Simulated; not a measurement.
**CH5ClNSc: a spread of methods and bases**

Aim: run CH5ClNSc under a spread of inputs, and see what each costs and gives.

Method: the settings change from run to run; program: unnamed code, Gaussian basis.

## 1. The relaxed structure

The geometry comes from an earlier relaxation with PBE0-D4 in a triple-zeta def2 set; it is a stationary point, not always the lowest conformer.

9 atoms, charge 0, spin multiplicity 1.

Atoms are counted from 1 here; the program's logs count them from 0.

Bond lengths: C1–Sc2 2.174 Å, C1–H5 1.096 Å, C1–H6 1.098 Å, C1–H7 1.099 Å, Sc2–N3 1.959 Å, Sc2–Cl4 2.323 Å, N3–H8 1.012 Å, N3–H9 1.014 Å. Angles: Sc2–C1–H5 112.9°, Sc2–C1–H6 111.7°, Sc2–C1–H7 111.2°, H5–C1–H6 107.4°, H5–C1–H7 107.0°, H6–C1–H7 106.4°, C1–Sc2–N3 115.4°, C1–Sc2–Cl4 121.8°, N3–Sc2–Cl4 122.7°, Sc2–N3–H8 127.5°, Sc2–N3–H9 124.8°, H8–N3–H9 107.7°.

Geometry (Å):

```xyz
9
charge 0, multiplicity 1
C     0.0910    1.4319   -0.7442
Sc    0.1102   -0.7102   -0.3731
N    -0.2094   -1.2451    1.4842
Cl    0.4729   -2.2454   -2.0781
H     0.4615    1.6953   -1.7419
H     0.7029    1.9760   -0.0123
H    -0.9261    1.8396   -0.6614
H    -0.2443   -2.1855    1.8580
H    -0.3702   -0.6030    2.2518
```

## 2. SVWN5/cc-pVDZ

Set apart from the defaults: a grid of angular degree 11, finite nuclei.

in.yaml reads:

```yaml
crystal:
  periodic: [false, false, false]
  atoms:
    - {symbol: C, position_ang: [0.090971, 1.431943, -0.744229]}
    - {symbol: Sc, position_ang: [0.110237, -0.710177, -0.373099]}
    - {symbol: N, position_ang: [-0.209366, -1.245119, 1.484210]}
    - {symbol: Cl, position_ang: [0.472900, -2.245440, -2.078105]}
    - {symbol: H, position_ang: [0.461524, 1.695300, -1.741905]}
    - {symbol: H, position_ang: [0.702940, 1.976016, -0.012283]}
    - {symbol: H, position_ang: [-0.926144, 1.839587, -0.661431]}
    - {symbol: H, position_ang: [-0.244344, -2.185458, 1.857964]}
    - {symbol: H, position_ang: [-0.370218, -0.602954, 2.251778]}
basis:
  gaussian: {orbitals: cc-pVDZ, final_grid: {core_spheres: 5, valence_spheres: 4, degree: 11}, nuclear_model: gaussian}
hamiltonian: {xc: {name: SVWN5}}
output: {forces: true}
```

The run is started by

```console
$ dft run in.yaml --threads 4 --pin off --events-out ev --progress --plain --max-ram 10444MiB
```

What it wrote, shortened:

```text
Functional definition: SVWN5
  name "SVWN5"
  cite "Dirac, Proc. Camb. Phil. Soc. 26, 376 (1930) doi:10.1017/S0305004100016108"
  cite "Slater, Phys. Rev. 81, 385 (1951) doi:10.1103/PhysRev.81.385"
  cite "Vosko, Wilk & Nusair, Can. J. Phys. 58, 1200 (1980) doi:10.1139/p80-159"
[...]
1369 factors; their error is unknown
[...]
mean field -35718.95299154 eV, -1312.6473112633 hartree, gradient 5.0e-5 eV, S^2 0.000000; 0 other end points of the search recorded, 0 dependent functions left out
[...]
reference -35718.95307347 eV, -1312.6473142742 hartree; 28, 28 occupied and 86, 86 virtual orbitals, 1369 factors
Total energy: -35718.95307347 eV, -1312.6473142742 hartree
Atom 0 at     0.090971     1.431943    -0.744229 Å, force     0.089544    -0.660955     0.096274 eV/Å
Atom 1 at     0.110237    -0.710177    -0.373099 Å, force    -0.070497    -0.028364     0.197649 eV/Å
Atom 2 at    -0.209366    -1.245119     1.484210 Å, force     0.209160     0.389811    -1.259228 eV/Å
Atom 3 at     0.472900    -2.245440    -2.078105 Å, force    -0.025912     0.214879     0.228615 eV/Å
Atom 4 at     0.461524     1.695300    -1.741905 Å, force     0.167399     0.132090    -0.637908 eV/Å
Atom 5 at     0.702940     1.976016    -0.012283 Å, force     0.353846     0.126071     0.473182 eV/Å
Atom 6 at    -0.926144     1.839587    -0.661431 Å, force    -0.578307     0.074413     0.088302 eV/Å
Atom 7 at    -0.244344    -2.185458     1.857964 Å, force    -0.027320    -0.819999     0.290375 eV/Å
Atom 8 at    -0.370218    -0.602954     2.251778 Å, force    -0.117912     0.572053     0.522740 eV/Å
Dipole moment:    -0.114903     0.186759     0.602825 e Å
```

It took 0.7 s on 4 threads of Arm Neoverse V1, shared host.

Largest force 1.335 eV/Å, dipole 3.08 D.

## 3. PBEsol/def2-mTZVPP

Set apart from the defaults: high accuracy.

Edit in.yaml of step 2 so:

```diff
@@ -13,4 +13,5 @@
 basis:
-  gaussian: {orbitals: cc-pVDZ, final_grid: {core_spheres: 5, valence_spheres: 4, degree: 11}, nuclear_model: gaussian}
-hamiltonian: {xc: {name: SVWN5}}
+  gaussian: {orbitals: def2-mTZVPP}
+hamiltonian: {xc: {name: PBEsol}}
+accuracy: high
 output: {forces: true}
```

Launched as before.

What it wrote, shortened:

```text
Functional definition: PBEsol
  name "PBEsol"
  cite "Perdew et al., Phys. Rev. Lett. 100, 136406 (2008) doi:10.1103/PhysRevLett.100.136406"
  cite "Perdew, Burke & Ernzerhof, Phys. Rev. Lett. 77, 3865 (1996) doi:10.1103/PhysRevLett.77.3865"
  parent pbesol
[...]
2754 factors; integrals over basis functions are off by at most 1.7e-8 eV
[...]
mean field -35767.13178084 eV, -1314.4178491133 hartree, gradient 2.8e-8 eV, S^2 0.000000; 0 other end points of the search recorded, 0 dependent functions left out
[...]
reference -35767.13178484 eV, -1314.4178492602 hartree; 28, 28 occupied and 100, 100 virtual orbitals, 2754 factors
Total energy: -35767.13178484 eV, -1314.4178492602 hartree
Atom 0 at     0.090971     1.431943    -0.744229 Å, force     0.005464    -0.362631     0.058943 eV/Å
Atom 1 at     0.110237    -0.710177    -0.373099 Å, force     0.016326     0.010522    -0.075498 eV/Å
Atom 2 at    -0.209366    -1.245119     1.484210 Å, force     0.083828     0.116784    -0.485835 eV/Å
Atom 3 at     0.472900    -2.245440    -2.078105 Å, force    -0.005658     0.018932     0.026468 eV/Å
Atom 4 at     0.461524     1.695300    -1.741905 Å, force     0.111045     0.072978    -0.301918 eV/Å
Atom 5 at     0.702940     1.976016    -0.012283 Å, force     0.182413     0.159477     0.220780 eV/Å
Atom 6 at    -0.926144     1.839587    -0.661431 Å, force    -0.301434     0.121244     0.024217 eV/Å
Atom 7 at    -0.244344    -2.185458     1.857964 Å, force    -0.014411    -0.476539     0.165592 eV/Å
Atom 8 at    -0.370218    -0.602954     2.251778 Å, force    -0.077574     0.339232     0.367252 eV/Å
Dipole moment:    -0.108723     0.157847     0.578362 e Å
```

Run time: 6 s. Hardware: 4 threads of Arm Neoverse V1, shared host; peak memory 0.43 GiB.

Largest force 0.507 eV/Å, dipole 2.93 D.

## 4. rPW86-PBE/def2-mTZVP

Set apart from the defaults: atoms shaken by 0.15 Å, a point charge of 1.00 e beside it, D3(BJ) dispersion, high accuracy.

in.yaml reads:

```yaml
crystal:
  periodic: [false, false, false]
  atoms:
    - {symbol: C, position_ang: [0.230720, 1.160839, -0.904145]}
    - {symbol: Sc, position_ang: [0.183325, -0.797614, -0.378194]}
    - {symbol: N, position_ang: [-0.085453, -1.317730, 1.425770]}
    - {symbol: Cl, position_ang: [0.426014, -2.418708, -2.169087]}
    - {symbol: H, position_ang: [0.296642, 1.804226, -1.725093]}
    - {symbol: H, position_ang: [0.895473, 1.914286, 0.051989]}
    - {symbol: H, position_ang: [-0.909777, 1.960543, -0.678759]}
    - {symbol: H, position_ang: [-0.089863, -1.916033, 1.670998]}
    - {symbol: H, position_ang: [-0.249848, -0.567185, 2.254121]}
basis:
  gaussian: {orbitals: def2-mTZVP, point_charges: [{charge: 1.00, position_ang: [5.725, 0.875, 0.325]}]}
hamiltonian: {xc: {name: rPW86-PBE}, dispersion: d3bj}
accuracy: high
output: {forces: true}
```

The command is unchanged.

What it wrote, shortened:

```text
Functional definition: rPW86-PBE
  name "rPW86-PBE"
  cite "Murray, Lee & Langreth, J. Chem. Theory Comput. 5, 2754 (2009) doi:10.1021/ct900365q"
  cite "Perdew, Burke & Ernzerhof, Phys. Rev. Lett. 77, 3865 (1996) doi:10.1103/PhysRevLett.77.3865"
  parent pbe
[...]
2300 factors; integrals over basis functions are off by at most 5.8e-9 eV
[...]
mean field -35855.40964605 eV, -1317.6620008226 hartree, gradient 2.3e-8 eV, S^2 0.000000; 0 other end points of the search recorded, 0 dependent functions left out
[...]
reference -35855.40966351 eV, -1317.6620014645 hartree; 28, 28 occupied and 80, 80 virtual orbitals, 2300 factors
Total energy: -35855.59533868 eV, -1317.6688249012 hartree
Atom 0 at     0.230720     1.160839    -0.904145 Å, force    -1.791636     6.087247     3.946168 eV/Å
Atom 1 at     0.183325    -0.797614    -0.378194 Å, force    -0.230086    -2.038703    -2.379624 eV/Å
Atom 2 at    -0.085453    -1.317730     1.425770 Å, force     0.087722    59.079543   -19.405759 eV/Å
Atom 3 at     0.426014    -2.418708    -2.169087 Å, force     0.060364     0.527782     0.706537 eV/Å
Atom 4 at     0.296642     1.804226    -1.725093 Å, force     1.267864     0.563567    -2.146834 eV/Å
Atom 5 at     0.895473     1.914286     0.051989 Å, force    -1.339525    -2.051724    -2.283627 eV/Å
Atom 6 at    -0.909777     1.960543    -0.678759 Å, force     2.132968    -2.613350     0.185897 eV/Å
Atom 7 at    -0.089863    -1.916033     1.670998 Å, force    -0.596812   -57.409693    23.751926 eV/Å
Atom 8 at    -0.249848    -0.567185     2.254121 Å, force     0.384604    -2.158839    -2.346670 eV/Å
Dipole moment:    -0.283703     0.310189     0.666274 e Å
```

Wall time 11 s (4 threads of Arm Neoverse V1, shared host); peak memory 0.51 GiB.

Largest force 62.185 eV/Å, dipole 3.78 D.

## 5. RPBE/x2c-TZVPPall

Set apart from the defaults: atoms shaken by 0.03 Å, high accuracy.

in.yaml reads:

```yaml
crystal:
  periodic: [false, false, false]
  atoms:
    - {symbol: C, position_ang: [0.179493, 1.450344, -0.744856]}
    - {symbol: Sc, position_ang: [0.142813, -0.736185, -0.400026]}
    - {symbol: N, position_ang: [-0.193197, -1.245410, 1.514674]}
    - {symbol: Cl, position_ang: [0.436934, -2.174313, -2.079708]}
    - {symbol: H, position_ang: [0.458922, 1.674308, -1.715723]}
    - {symbol: H, position_ang: [0.673947, 1.961467, -0.067520]}
    - {symbol: H, position_ang: [-0.914898, 1.848978, -0.666405]}
    - {symbol: H, position_ang: [-0.188310, -2.133567, 1.854214]}
    - {symbol: H, position_ang: [-0.394260, -0.559293, 2.241850]}
basis:
  gaussian: {orbitals: x2c-TZVPPall}
hamiltonian: {xc: {name: RPBE}}
accuracy: high
output: {forces: true}
```

The command is unchanged.

What it wrote, shortened:

```text
Functional definition: RPBE
  name "RPBE"
  cite "Hammer, Hansen & Nørskov, Phys. Rev. B 59, 7413 (1999) doi:10.1103/PhysRevB.59.7413"
  cite "Perdew, Burke & Ernzerhof, Phys. Rev. Lett. 77, 3865 (1996) doi:10.1103/PhysRevLett.77.3865"
[...]
4078 factors; integrals over basis functions are off by at most 5.0e-8 eV
[...]
mean field -35970.19561979 eV, -1321.8803075531 hartree, gradient 5.1e-8 eV, S^2 0.000000; 0 other end points of the search recorded, 0 dependent functions left out
[...]
reference -35970.19562521 eV, -1321.8803077523 hartree; 28, 28 occupied and 210, 210 virtual orbitals, 4078 factors
Total energy: -35970.19562521 eV, -1321.8803077523 hartree
Relativity: scalar
Atom 0 at     0.179493     1.450344    -0.744856 Å, force    -4.979814    -2.887094    -1.260996 eV/Å
Atom 1 at     0.142813    -0.736185    -0.400026 Å, force    -0.321215     1.173493     1.539214 eV/Å
Atom 2 at    -0.193197    -1.245410     1.514674 Å, force     0.125355     3.367704    -2.003939 eV/Å
Atom 3 at     0.436934    -2.174313    -2.079708 Å, force     0.214406    -1.023770    -1.161867 eV/Å
Atom 4 at     0.458922     1.674308    -1.715723 Å, force     0.920491     0.675514    -2.296711 eV/Å
Atom 5 at     0.673947     1.961467    -0.067520 Å, force     2.897997     2.784825     3.512037 eV/Å
Atom 6 at    -0.914898     1.848978    -0.666405 Å, force     1.208278    -0.639617    -0.058580 eV/Å
Atom 7 at    -0.188310    -2.133567     1.854214 Å, force    -0.076092    -3.283899     1.588258 eV/Å
Atom 8 at    -0.394260    -0.559293     2.241850 Å, force     0.010594    -0.167155     0.142584 eV/Å
Dipole moment:    -0.056815     0.047010     0.403642 e Å
```

It took 19 s on 4 threads of Arm Neoverse V1, shared host; peak memory 1.4 GiB.

Largest force 5.893 eV/Å, dipole 1.97 D.

## 6. wB97M-V/6-31G*

in.yaml reads:

```yaml
crystal:
  periodic: [false, false, false]
  atoms:
    - {symbol: C, position_ang: [0.090971, 1.431943, -0.744229]}
    - {symbol: Sc, position_ang: [0.110237, -0.710177, -0.373099]}
    - {symbol: N, position_ang: [-0.209366, -1.245119, 1.484210]}
    - {symbol: Cl, position_ang: [0.472900, -2.245440, -2.078105]}
    - {symbol: H, position_ang: [0.461524, 1.695300, -1.741905]}
    - {symbol: H, position_ang: [0.702940, 1.976016, -0.012283]}
    - {symbol: H, position_ang: [-0.926144, 1.839587, -0.661431]}
    - {symbol: H, position_ang: [-0.244344, -2.185458, 1.857964]}
    - {symbol: H, position_ang: [-0.370218, -0.602954, 2.251778]}
basis:
  gaussian: {orbitals: "6-31G*"}
hamiltonian: {xc: {name: wB97M-V}}
output: {forces: true}
```

Launched as before.

What it wrote, shortened:

```text
Functional definition: wB97M-V
  name "wB97M-V"
  cite "Mardirossian & Head-Gordon, J. Chem. Phys. 144, 214110 (2016) doi:10.1063/1.4952647"
  cite "Becke, J. Chem. Phys. 107, 8554 (1997) doi:10.1063/1.475007"
  cite "Vydrov & Van Voorhis, J. Chem. Phys. 133, 244103 (2010) doi:10.1063/1.3521275"
  # Of w^i u^j: cxij and so on, Table III.
[...]
  gx(w, u) = 1 - cx + cx01*u + cx10*w
  gss(w, u) = css00 + css04*u^4 + css10*w + css20*w^2 + css43*w^4*u^3
  gos(w, u) = cos00 + cos10*w + (cos20 + cos21*u)*w^2 + (cos60 + cos61*u)*w^6
[...]
      + integral(e_c_pw_mod_opposite_spin*gos(b97_w_opposite, b97_u_opposite)) + vv10(b, c)
964 factors; integrals over basis functions are off by at most 9.2e-4 eV
233 factors; integrals over basis functions are off by at most 1.3e-4 eV
[...]
Total energy: -35828.99638768 eV, -1316.6913314811 hartree
Atom 0 at     0.090971     1.431943    -0.744229 Å, force    -0.011575    -0.225522     0.052039 eV/Å
Atom 1 at     0.110237    -0.710177    -0.373099 Å, force    -0.062419     0.074589     0.338663 eV/Å
Atom 2 at    -0.209366    -1.245119     1.484210 Å, force     0.084813     0.141143    -0.482078 eV/Å
Atom 3 at     0.472900    -2.245440    -2.078105 Å, force     0.023451    -0.090588    -0.111998 eV/Å
Atom 4 at     0.461524     1.695300    -1.741905 Å, force     0.028941     0.050687    -0.074630 eV/Å
Atom 5 at     0.702940     1.976016    -0.012283 Å, force     0.048530     0.064411     0.038554 eV/Å
Atom 6 at    -0.926144     1.839587    -0.661431 Å, force    -0.068174     0.055207    -0.008279 eV/Å
Atom 7 at    -0.244344    -2.185458     1.857964 Å, force    -0.010534    -0.212631     0.083650 eV/Å
Atom 8 at    -0.370218    -0.602954     2.251778 Å, force    -0.033035     0.142704     0.164079 eV/Å
Dipole moment:    -0.121742     0.201178     0.648033 e Å
```

Run time: 8.5 s. Hardware: 4 threads of Arm Neoverse V1, shared host; peak memory 0.32 GiB.

Largest force 0.509 eV/Å, dipole 3.31 D.

## 7. PBE0/cc-pVTZ-DK

Options: charge +1, multiplicity 2, D3(BJ) with three-body dispersion.

Edit in.yaml of step 6 so:

```diff
@@ -13,4 +13,6 @@
 basis:
-  gaussian: {orbitals: "6-31G*"}
-hamiltonian: {xc: {name: wB97M-V}}
+  gaussian: {orbitals: cc-pVTZ-DK}
+total_charge: 1
+magnetization: {spin_polarized: true, initial_magnetization: 1}
+hamiltonian: {xc: {name: PBE0}, dispersion: d3bjatm}
 output: {forces: true}
```

Launched as before.

What it wrote, shortened:

```text
Functional definition: PBE0
  name "PBE0"
  cite "Adamo & Barone, J. Chem. Phys. 110, 6158 (1999) doi:10.1063/1.478522"
  cite "Perdew, Burke & Ernzerhof, Phys. Rev. Lett. 77, 3865 (1996) doi:10.1103/PhysRevLett.77.3865"
  parent pbe
[...]
1512 factors; their error is unknown
[...]
mean field -35951.56277571 eV, -1321.1955631630 hartree, gradient 9.7e-6 eV, S^2 0.766573; 14 other end points of the search recorded, 0 dependent functions left out
[...]
reference -35951.56282200 eV, -1321.1955648640 hartree; 28, 27 occupied and 204, 205 virtual orbitals, 1512 factors
Total energy: -35951.71732369 eV, -1321.2012426962 hartree
Relativity: scalar
Atom 0 at     0.090971     1.431943    -0.744229 Å, force    -0.203219     3.572554    -0.483885 eV/Å
Atom 1 at     0.110237    -0.710177    -0.373099 Å, force     0.431694    -1.898630    -0.768119 eV/Å
Atom 2 at    -0.209366    -1.245119     1.484210 Å, force    -0.204632     0.081424    -0.226270 eV/Å
Atom 3 at     0.472900    -2.245440    -2.078105 Å, force    -0.206994     0.725615     0.925386 eV/Å
Atom 4 at     0.461524     1.695300    -1.741905 Å, force     0.158095    -0.871868    -0.188175 eV/Å
Atom 5 at     0.702940     1.976016    -0.012283 Å, force     0.207267    -0.732619     0.346673 eV/Å
Atom 6 at    -0.926144     1.839587    -0.661431 Å, force    -0.288015    -0.769484     0.166818 eV/Å
Atom 7 at    -0.244344    -2.185458     1.857964 Å, force    -0.030551    -0.177745     0.040344 eV/Å
Atom 8 at    -0.370218    -0.602954     2.251778 Å, force     0.136355     0.070754     0.187229 eV/Å
Dipole moment:    -0.192259     1.097564     0.820051 e Å
```

Wall time 36 s (4 threads of Arm Neoverse V1, shared host); peak memory 0.91 GiB.

Largest force 3.611 eV/Å, ⟨S²⟩ 0.767.

## 8. wB97X/def2-TZVP

Options: unrestricted orbitals, a grid of angular degree 23.

Edit in.yaml of step 7 so:

```diff
@@ -13,6 +13,5 @@
 basis:
-  gaussian: {orbitals: cc-pVTZ-DK}
-total_charge: 1
-magnetization: {spin_polarized: true, initial_magnetization: 1}
-hamiltonian: {xc: {name: PBE0}, dispersion: d3bjatm}
+  gaussian: {orbitals: def2-TZVP, final_grid: {core_spheres: 8, valence_spheres: 7, degree: 23}}
+magnetization: {spin_polarized: true, initial_magnetization: 0}
+hamiltonian: {xc: {name: wB97X}}
 output: {forces: true}
```

Launched as before.

What it wrote, shortened:

```text
Functional definition: wB97X
  name "wB97X"
  cite "Chai & Head-Gordon, J. Chem. Phys. 128, 084106 (2008) doi:10.1063/1.2834918"
  cite "Becke, J. Chem. Phys. 107, 8554 (1997) doi:10.1063/1.475007"
[...]
  # The coefficients of nought are those of the uniform gas.
[...]
      + exact_x_lr(omega)
[...]
      + integral(e_c_pw_opposite_spin*poly(b97_u_opposite, 1, cos1, cos2, cos3, cos4))
1338 factors; their error is unknown
312 factors; integrals over basis functions are off by at most 1.1e-5 eV
[...]
mean field -35834.99190799 eV, -1316.9116627887 hartree, gradient 3.8e-5 eV, S^2 0.000000; 0 other end points of the search recorded, 0 dependent functions left out
[...]
reference -35834.99186209 eV, -1316.9116611021 hartree; 28, 28 occupied and 146, 146 virtual orbitals, 1338 factors
Total energy: -35834.99186209 eV, -1316.9116611021 hartree
Atom 0 at     0.090971     1.431943    -0.744229 Å, force    -0.018546     0.052113     0.026074 eV/Å
Atom 1 at     0.110237    -0.710177    -0.373099 Å, force     0.014970     0.028540    -0.081349 eV/Å
Atom 2 at    -0.209366    -1.245119     1.484210 Å, force    -0.029106    -0.040523     0.154424 eV/Å
Atom 3 at     0.472900    -2.245440    -2.078105 Å, force     0.015793    -0.048405    -0.050485 eV/Å
Atom 4 at     0.461524     1.695300    -1.741905 Å, force    -0.018467     0.001028     0.034456 eV/Å
Atom 5 at     0.702940     1.976016    -0.012283 Å, force    -0.017326    -0.002750    -0.045615 eV/Å
Atom 6 at    -0.926144     1.839587    -0.661431 Å, force     0.049655     0.002651    -0.008886 eV/Å
Atom 7 at    -0.244344    -2.185458     1.857964 Å, force    -0.002576     0.038066    -0.002315 eV/Å
Atom 8 at    -0.370218    -0.602954     2.251778 Å, force     0.005603    -0.030720    -0.026304 eV/Å
Dipole moment:    -0.103798     0.168222     0.561054 e Å
```

It took 5 s on 4 threads of Arm Neoverse V1, shared host; peak memory 0.62 GiB.

Largest force 0.162 eV/Å, dipole 2.86 D, ⟨S²⟩ 0.000.

## 9. LC-wPBE/aug-cc-pVDZ

Options: charge -1, multiplicity 2, restricted open-shell orbitals, the search for lower states set to full.

Edit in.yaml of step 8 so:

```diff
@@ -13,5 +13,6 @@
 basis:
-  gaussian: {orbitals: def2-TZVP, final_grid: {core_spheres: 8, valence_spheres: 7, degree: 23}}
-magnetization: {spin_polarized: true, initial_magnetization: 0}
-hamiltonian: {xc: {name: wB97X}}
-output: {forces: true}
+  gaussian: {orbitals: aug-cc-pVDZ}
+total_charge: -1
+magnetization: {spin_polarized: false, initial_magnetization: 1}
+hamiltonian: {xc: {name: LC-wPBE}}
+scf: {lower_state_search: full}
```

Same command.

What it wrote, shortened:

```text
Functional definition: LC-wPBE
  name "LC-wPBE"
  cite "Vydrov & Scuseria, J. Chem. Phys. 125, 234109 (2006) doi:10.1063/1.2409292"
  cite "Heyd & Scuseria, J. Chem. Phys. 120, 7274 (2004) doi:10.1063/1.1668634"
  cite "Ernzerhof & Perdew, J. Chem. Phys. 109, 3313 (1998) doi:10.1063/1.476928"
  cite "Perdew, Burke & Ernzerhof, Phys. Rev. Lett. 77, 3865 (1996) doi:10.1103/PhysRevLett.77.3865"
  parent pbe
[...]
1622 factors; their error is unknown
853 factors; integrals over basis functions are off by at most 1.9e-5 eV
[...]
mean field -35826.11965202 eV, -1316.5856133958 hartree, gradient 2.5e-5 eV, S^2 0.750000; 14 other end points of the search recorded, 0 dependent functions left out
reference -35826.11965204 eV, -1316.5856133964 hartree; 29, 28 occupied and 148, 149 virtual orbitals, 1622 factors
Total energy: -35826.11965204 eV, -1316.5856133964 hartree
```

Wall time 45 s (4 threads of Arm Neoverse V1, shared host); peak memory 0.9 GiB.

## 10. The runs in one table

```
               level  charge  multiplicity              geometry  functions  energy (eV)   time
       SVWN5/cc-pVDZ       0             1               relaxed        114   -35718.953  0.7 s
  PBEsol/def2-mTZVPP       0             1               relaxed        128   -35767.132    6 s
rPW86-PBE/def2-mTZVP       0             1  shaken, point charge        108   -35855.595   11 s
   RPBE/x2c-TZVPPall       0             1                shaken        238   -35970.196   19 s
      wB97M-V/6-31G*       0             1               relaxed         95   -35828.996  8.5 s
     PBE0/cc-pVTZ-DK       1             2               relaxed        232   -35951.717   36 s
     wB97X/def2-TZVP       0             1               relaxed        174   -35834.992    5 s
 LC-wPBE/aug-cc-pVDZ      -1             2               relaxed        177   -35826.120   45 s
```

## 11. Summary of results

| quantity | value |
| --- | --- |
| runs | 8 |
| quickest | SVWN5/cc-pVDZ, 0.7 s |
| slowest | LC-wPBE/aug-cc-pVDZ, 45 s |
| spread of total energies, same state and geometry | 116.0 eV |
| dipole, same state and geometry | 2.86 to 3.31 D |

What this shows: LC-wPBE/aug-cc-pVDZ took 64 times as long as SVWN5/cc-pVDZ. The jobs differ in tasks and options as well as level. Total energies at one charge and spin differ by 116 eV between levels, so only differences within one level mean anything. At the PBE0-D4/def2-TZVP geometry and in the same state, the sound runs without point charges leave forces up to 1.33 eV/Å (SVWN5/cc-pVDZ), against 5.9 eV/Å where the atoms were moved. At that geometry and state the dipole changes by 16 % between the lowest and highest value.
